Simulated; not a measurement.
**Molecular dynamics of ZrO2**

Input:

```yaml
accuracy: low
crystal:
  lattice:
    - [5.065, 0.0, 0.0]
    - [0.0, 5.065, 0.0]
    - [0.0, 0.0, 5.065]
  atoms:
    - { symbol: Zr, position: [-0.00184039, -0.0010585, 0.00322661] }
    - { symbol: O, position: [0.25951496, 0.24725511, 0.31646439] }
    - { symbol: O, position: [0.71281925, 0.81557535, 0.79141205] }
    - { symbol: Zr, position: [0.48683093, 0.5157599, 0.01508886] }
    - { symbol: O, position: [0.8239368, 0.68618824, 0.2096084] }
    - { symbol: O, position: [0.29445247, 0.13941133, 0.80908536] }
    - { symbol: Zr, position: [0.52169284, -0.00044477, 0.53916203] }
    - { symbol: O, position: [0.74286443, 0.29821527, 0.74006616] }
    - { symbol: O, position: [0.25270048, 0.68143905, 0.29432321] }
    - { symbol: Zr, position: [0.01034283, 0.48574499, 0.52230398] }
    - { symbol: O, position: [0.20688316, 0.70036161, 0.81119019] }
    - { symbol: O, position: [0.78075878, 0.23043503, 0.27039053] }
basis:
  ecutwfc: 420.0
kpoints:
  mp_grid: { grid: [2, 2, 2] }
hamiltonian:
  xc: lda
  pseudopotentials: { kind: paw, paw: { folder: soft_1 } }
scf:
  occupations: { method: fermi_dirac, width: 0.24 }
  lower_state_search: "off"
md:
  timestep: 1.5
  n_steps: 400
  ensemble: nvt_langevin
  temperature: 2240.0
  initial_velocities: maxwell_boltzmann
  seed: 289656
  friction: 0.02
  temperature_schedule:
    - { n_steps: 300, end_temperature: 300.0 }
    - { n_steps: 100, end_temperature: 300.0 }
```

Run as:

```bash
$ dft run input.yaml --threads 1 --pin off --max-ram 3072MiB --backend cpu --events-out ev --progress --plain --runs-dir out
```

It goes on from the last frame of an earlier run, with new velocities.

Output, in part (step lines):

```
md step     0: t =     0.00 fs  T =  2053.3 K (target 2240.0 K)  F+E_penalty+E_count = -20770.01512943 eV  E_kin = 3.184966 eV  (8 SCF iters)
md step     1: t =     1.50 fs  T =  1917.2 K (target 2236.8 K)  F+E_penalty+E_count = -20770.05671905 eV  E_kin = 2.973778 eV  (9 SCF iters)
md step     2: t =     3.00 fs  T =  1727.3 K (target 2230.3 K)  F+E_penalty+E_count = -20770.13466417 eV  E_kin = 2.679278 eV  (9 SCF iters)
md step     3: t =     4.50 fs  T =  1950.7 K (target 2223.8 K)  F+E_penalty+E_count = -20770.30100408 eV  E_kin = 3.025837 eV  (9 SCF iters)
md step     4: t =     6.00 fs  T =  2468.0 K (target 2217.4 K)  F+E_penalty+E_count = -20770.61556090 eV  E_kin = 3.828122 eV  (9 SCF iters)
md step     5: t =     7.50 fs  T =  2689.5 K (target 2210.9 K)  F+E_penalty+E_count = -20771.07196132 eV  E_kin = 4.171747 eV  (7 SCF iters)
md step     6: t =     9.00 fs  T =  2853.2 K (target 2204.4 K)  F+E_penalty+E_count = -20771.56063073 eV  E_kin = 4.425689 eV  (7 SCF iters)
md step     7: t =    10.50 fs  T =  3365.1 K (target 2198.0 K)  F+E_penalty+E_count = -20772.05256669 eV  E_kin = 5.219599 eV  (7 SCF iters)
[... lines left out ...]
md step   398: t =   597.00 fs  T =   266.6 K (target 300.0 K)  F+E_penalty+E_count = -20774.04246113 eV  E_kin = 0.413518 eV  (5 SCF iters)
md step   399: t =   598.50 fs  T =   267.8 K (target 300.0 K)  F+E_penalty+E_count = -20774.03446306 eV  E_kin = 0.415344 eV  (5 SCF iters)
md step   400: t =   600.00 fs  T =   280.4 K (target 300.0 K)  F+E_penalty+E_count = -20774.02110547 eV  E_kin = 0.434955 eV  (7 SCF iters)
```

The steps, from the saved trajectory:

| time (fs) | T (K) | potential energy less start (eV) |
| --- | --- | --- |
| 0.0 | 2053 | 0.000 |
| 19.5 | 3141 | -2.561 |
| 39.0 | 1756 | -1.512 |
| 58.5 | 2130 | -0.152 |
| 78.0 | 1822 | -1.076 |
| 97.5 | 2220 | -2.126 |
| 117.0 | 1479 | -1.650 |
| 136.5 | 1776 | -2.295 |
| 156.0 | 1951 | -1.212 |
| 175.5 | 1283 | -0.310 |
| 195.0 | 1672 | -1.212 |
| 214.5 | 1435 | -1.193 |
| 234.0 | 1973 | -1.881 |
| 253.5 | 1428 | -2.509 |
| 273.0 | 739 | -2.463 |
| 292.5 | 930 | -2.871 |
| 312.0 | 580 | -2.811 |
| 331.5 | 1002 | -3.464 |
| 351.0 | 578 | -2.749 |
| 370.5 | 822 | -3.288 |
| 390.0 | 517 | -3.306 |
| 409.5 | 477 | -3.413 |
| 429.0 | 578 | -3.448 |
| 448.5 | 775 | -3.925 |
| 468.0 | 349 | -3.767 |
| 487.5 | 231 | -3.711 |
| 507.0 | 332 | -3.868 |
| 526.5 | 332 | -3.945 |
| 546.0 | 300 | -4.042 |
| 565.5 | 257 | -3.998 |
| 585.0 | 198 | -3.932 |

All steps were run. The schedule's set-point averaged 462 K over the second half and the system 501 K. A run of 0.6 ps of so small a system gives no equilibrium averages. Limits of this set-up: coarse k mesh, PAW files made for another functional, low accuracy level.

Mean squared displacements from the first frame to the last, about the centre of mass: Zr 0.01 Å², O 0.29 Å².

Last frame:

```xyz
12
Lattice="5.0650 0.0000 0.0000 0.0000 5.0650 0.0000 0.0000 0.0000 5.0650" Properties=species:S:1:pos:R:3
Zr -0.165 -0.584 -0.029
O 1.105 0.652 1.488
O 3.641 3.076 3.907
Zr 2.379 2.027 -0.007
O 3.791 3.461 1.393
O 1.049 1.009 4.045
Zr 2.381 -0.512 2.479
O 3.661 0.581 3.612
O 1.185 3.238 1.131
Zr -0.122 1.994 2.478
O 1.033 3.437 3.594
O 3.641 0.911 1.078
```

Time of the run: 20 min on 1 thread of Arm Neoverse V1, with other jobs on the host, peak memory 0.47 GiB.
